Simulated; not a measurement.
# ZrNbN2: energies, forces and stress near the listed structure

A set of self-consistent runs on ZrNbN2 under moves of single atoms, further strains and shifts, to map its energy surface near the listed cell.

Program: an electronic-structure code. Level of theory: DFT PBE, scalar-relativistic, plane waves, PAW. These are calculated values, not measurements.

**1. Starting point**

It takes space group R-3m (No. 166, trigonal). The conventional cell has a = 3.223 Å, b = 3.223 Å, c = 15.518 Å, α = 90.00°, β = 90.00°, γ = 120.00°. Zr (site symmetry -3m) has 6 N at 2.27 Å as nearest neighbours. Nb (site symmetry -3m) has 6 N at 2.26 Å as nearest neighbours. Around N (site symmetry 3m) lie 3 Nb at 2.26 Å and 3 Zr at 2.27 Å.

Structure file:

```cif
data_structure
_symmetry_space_group_name_H-M 'R-3m:H'
_symmetry_Int_Tables_number 166
_cell_length_a 3.2232
_cell_length_b 3.2232
_cell_length_c 15.5181
_cell_angle_alpha 90.000
_cell_angle_beta 90.000
_cell_angle_gamma 120.000
_cell_volume 139.62
loop_
_atom_site_label
_atom_site_type_symbol
_atom_site_symmetry_multiplicity
_atom_site_Wyckoff_symbol
_atom_site_fract_x
_atom_site_fract_y
_atom_site_fract_z
_atom_site_occupancy
Zr1 Zr 3 b 0.66667 0.33333 0.83333 1
Nb1 Nb 3 a 0.00000 0.00000 0.00000 1
N1 N 6 c 0.00000 0.00000 0.74922 1
```

The structure comes from the Materials Project (structure only).

**2. A distortion of lower symmetry**

Against the listed cell: strain xx, yy, zz, yz, xz, xy = -3.0, -2.4, -1.8, +0.1, -0.7, -1.0 %; atoms moved by 0.10 Å root mean square, at most 0.14 Å.

input.yaml reads:

```yaml
crystal:
  lattice:
    - [1.5195218951, 0.8996025508, 5.0695094961]
    - [-1.6063072808, 0.9318345719, 5.090750398]
    - [-0.0154789438, -1.809556591, 5.0761941085]
  atoms:
    - { symbol: Zr, position: [0.5, 0.5, 0.5] }
    - { symbol: Nb, position: [0.0, 0.0, 0.0] }
    - { symbol: "N", position: [0.72043344, 0.7948606147, 0.7242624847] }
    - { symbol: "N", position: [0.27956656, 0.2051393853, 0.2757375153] }
basis:
  ecutwfc: 420
kpoints:
  mp_grid: { grid: [14, 14, 14] }
hamiltonian:
  xc: pbe
scf:
  occupations: { method: gaussian, width: 0.1 }
output:
  forces: true
  stress: true
  eigenvalues: true
```

Run with:

```sh
> dft run input.yaml --threads 1 --pin off --max-ram 1331MiB --backend cpu --events-out ev --progress --plain --runs-dir out
```

Log, shortened:

```text
Warning: RAYON_NUM_THREADS=1 ignored (pool sized by the plan → 1); use --threads N
[...]
Pseudopotentials: kind: paw
Pseudopotential: Zr, paw, valence charge 12, recommended cutoff 420 eV (normal), Zr.paw
Pseudopotential: Nb, paw, valence charge 13, recommended cutoff 420 eV (normal), Nb.paw
Pseudopotential: N, paw, valence charge 5, recommended cutoff 420 eV (normal), N.paw
Functional definition: PBE
[...]
Crystal: 4 atoms, lattice volume = 43.259 Å³
Basis set: ecut = 420 eV, 831 PW (Γ), FFT grids on a1−a3, −a1+a2, a1, exchange–correlation on 48×48×72 points (8 copies of the dense FFT grid, shifted against one another)
Bands: 22, of which v1, the nominal top of the filled ones, is band 18 counted from 1 (17 counted from 0)
Symmetry: 2 space group operations
Space group: P-1 (ITA 2), of the structure as read, at distance tolerance 3.5e-5 Å
k-points: 1376 of 2744
[...]
SCF iter   1: F=—  HF=-9509.136542 eV  |F-HF|=—  |Δ(HF+E_count)|=         —  Δρ=2.81e-3  dr2=2.35e-3  ethr=1.77e-3  ⟨swp⟩=5.0  Hψ=133570  notcnv=0
[...]
SCF iter   6: F=-9509.136135 eV  HF=-9509.136135 eV  |F-HF|=9.32e-9  |Δ(HF+E_count)|=   6.58e-8  Δρ=8.88e-6  dr2=3.27e-8  ethr=2.86e-10  ⟨swp⟩=4.0  Hψ=130172  notcnv=0
[...]
SCF converged after 6 iterations
Free energy (F): -9509.136135 eV
[...]
E sigma→0 (E₀):  -9509.132741 eV
Entropy (-TS):   -0.006788 eV (-1.697 meV/atom)
Fermi energy:    20.031152 eV
[...]
--- Forces (eV/Å), atoms counted from 1 ---
  atom   1  Zr     0.00000000     0.00000000     0.00000000
  atom   2  Nb     0.00000000     0.00000000     0.00000000
  atom   3  N      1.91119600    -0.88654744     0.57410810
  atom   4  N     -1.91119600     0.88654744    -0.57410810
[...]
--- Stress (GPa, compression-positive) ---
       20.579125       5.153544       4.121485
        5.153544      18.339135       1.031562
        4.121487       1.031561      21.444116
  P = ⅓ Tr σ = 20.1208 GPa (201.208 kbar)
--- Band table (eV; the first three rows and the last of 1376) ---
  k-point 0: bands = ["-36.0815", "-29.4943", "-12.4355", "-11.9603", "-11.8901", "-7.8328", "-7.1897", "-7.0918", "2.7902", "5.5006", "11.3240", "13.1817", "13.2938", "16.8572", "16.9332", "17.0112", "18.5226", "18.6758", "18.8483", "20.2924", "20.9377", "22.5433"]
[...]
```

It took 2 min on 1 thread of an x86-64 CPU, shared host; peak memory 1.2 GiB.

**3. A single atom displaced**

Against the listed cell: atom 4 (N) moved by 0.37 Å.

input.yaml reads:

```yaml
crystal:
  lattice:
    - [1.6116010558, 0.9304583034, 5.1727025522]
    - [-1.6116010558, 0.9304583034, 5.1727025522]
    - [0.0, -1.8609166068, 5.1727025522]
  atoms:
    - { symbol: Zr, position: [0.5, 0.5, 0.5] }
    - { symbol: Nb, position: [0.0, 0.0, 0.0] }
    - { symbol: "N", position: [0.749217, 0.749217, 0.749217] }
    - { symbol: "N", position: [0.1292988408, 0.3597466918, 0.2538461287] }
basis:
  ecutwfc: 420
kpoints:
  mp_grid: { grid: [15, 15, 15] }
hamiltonian:
  xc: pbe
scf:
  occupations: { method: gaussian, width: 0.1 }
output:
  forces: true
  stress: true
  eigenvalues: true
  populations: true
```

Run with:

```sh
> dft run input.yaml --threads 1 --pin off --max-ram 1331MiB --backend cpu --events-out ev --progress --plain --runs-dir out
```

Log:

```text
Warning: RAYON_NUM_THREADS=1 ignored (pool sized by the plan → 1); use --threads N
basis.fft_grid_basis auto: the FFT boxes are laid along the combinations [[1, 0, -1], [0, 1, -1], [0, 0, 1]] of the cell's own vectors, 3.223, 3.223 and 5.497 Å long. The dense box has 24×24×40 points. Along the cell's own vectors, as sized, it would have 40×40×40, 2.78 times as many. basis.fft_grid_basis: typed keeps the cell's own vectors: state it where this run's energies or levels are differenced outside the engine with another run's, or held beside a run that keeps those vectors.
Engine: dft, x86_64-unknown-linux-gnu
[... 5 set-up lines as earlier in the session ...]
  parameter kappa = 0.804
  parameter beta = 0.06672455060314922
  exchange = pbe_x(kappa = kappa, mu = beta*pi^2/3)
  correlation = pbe_c(beta = beta)
Crystal: 4 atoms, lattice volume = 46.540 Å³
Basis set: ecut = 420 eV, 923 PW (Γ), FFT grids on a1−a3, a2−a3, a3, exchange–correlation on 48×48×80 points (8 copies of the dense FFT grid, shifted against one another)
Bands: 22, of which v1, the nominal top of the filled ones, is band 18 counted from 1 (17 counted from 0)
Symmetry: 1 space group operations
Space group: P1 (ITA 1), of the structure as read, at distance tolerance 3.6e-5 Å
k-points: 1688 of 3375 (time reversal used)
Non-local potential: Zr, projectors of the file, l = 0: 3, l = 1: 2, l = 2: 2, l = 3: 2
Non-local potential: Nb, projectors of the file, l = 0: 3, l = 1: 2, l = 2: 2, l = 3: 1
Non-local potential: N, projectors of the file, l = 0: 2, l = 1: 2, l = 2: 1
PAW form: soft (Blöchl's): semilocal exchange-correlation on the pseudo side does not see the compensation charge
PAW one-centre angular grid: Zr, 590 points (default); XC on 64 Gauss nodes
PAW one-centre angular grid: Nb, 590 points (default); XC on 64 Gauss nodes
PAW one-centre angular grid: N, 110 points (default); XC on 64 Gauss nodes
Initial density: superposition of atomic densities (neutral atoms: chi_scale 0, normalization atom), corrected by the library's trained network
Initial wavefunctions: pseudopotential atomic-orbital guess
Functional: x = pbe(κ = 0.804, μ = 0.2195149727645171), c = pbe(β = 0.06672455060314922)
SCF iter   1: F=—  HF=-9508.793164 eV  |F-HF|=—  |Δ(HF+E_count)|=         —  Δρ=4.58e-3  dr2=7.08e-3  ethr=1.77e-3  ⟨swp⟩=5.0  Hψ=162926  notcnv=0
preconditioner: auto → Kerker (q_TF=auto, 2.602 Å⁻¹)  [metal: Δε(μ)=0.001 eV  Ē_g=8.820 eV  σ=0.100 eV  W_gap=0.01  n_scr=16 (ndim 8)  ℏωp=23.7 eV  f_vac=0.000  D(μ)=1.68/eV (n_scr^D=16)]
the mixing steps aren't corrected for partly filled atomic shells, since the memory limit or a GPU had no room for it. The iterations and, of several solutions, the one reached can differ
SCF iter   2: F=—  HF=-9508.792381 eV  |F-HF|=—  |Δ(HF+E_count)|=   7.83e-4  Δρ=2.38e-3  dr2=1.29e-3  ethr=2.02e-5  ⟨swp⟩=1.0  Hψ=50770  notcnv=0
SCF iter   3: F=—  HF=-9508.792530 eV  |F-HF|=—  |Δ(HF+E_count)|=   1.49e-4  Δρ=9.14e-4  dr2=2.72e-4  ethr=3.70e-6  ⟨swp⟩=2.9  Hψ=64710  notcnv=0
SCF iter   4: F=—  HF=-9508.792530 eV  |F-HF|=—  |Δ(HF+E_count)|=   3.13e-8  Δρ=2.05e-4  dr2=1.47e-5  ethr=7.78e-7  ⟨swp⟩=2.0  Hψ=51129  notcnv=0
SCF iter   5: F=—  HF=-9508.792529 eV  |F-HF|=—  |Δ(HF+E_count)|=   1.67e-6  Δρ=6.76e-5  dr2=1.55e-6  ethr=4.21e-8  ⟨swp⟩=2.3  Hψ=52869  notcnv=0
Error: SIGTERM received: cancelled by the caller after 5 completed SCF iterations
```

It took 2.6 min on 1 thread of an x86-64 CPU, shared host.

It was stopped at the time limit.

**4. Results**

```
step                            case  energy (meV/atom)  pressure (GPa)  largest force (eV/Å)  gap on the mesh (eV)
   2  a distortion of lower symmetry               +0.0            20.1                  2.18                  0.00
   3         a single atom displaced            timeout
```

Energies are counted from step 2, with the smearing taken to zero. A gap of 0.00 means none on the mesh at this level.

Spin polarisation is off in the runs that give these values; a magnetic solution could lie lower.
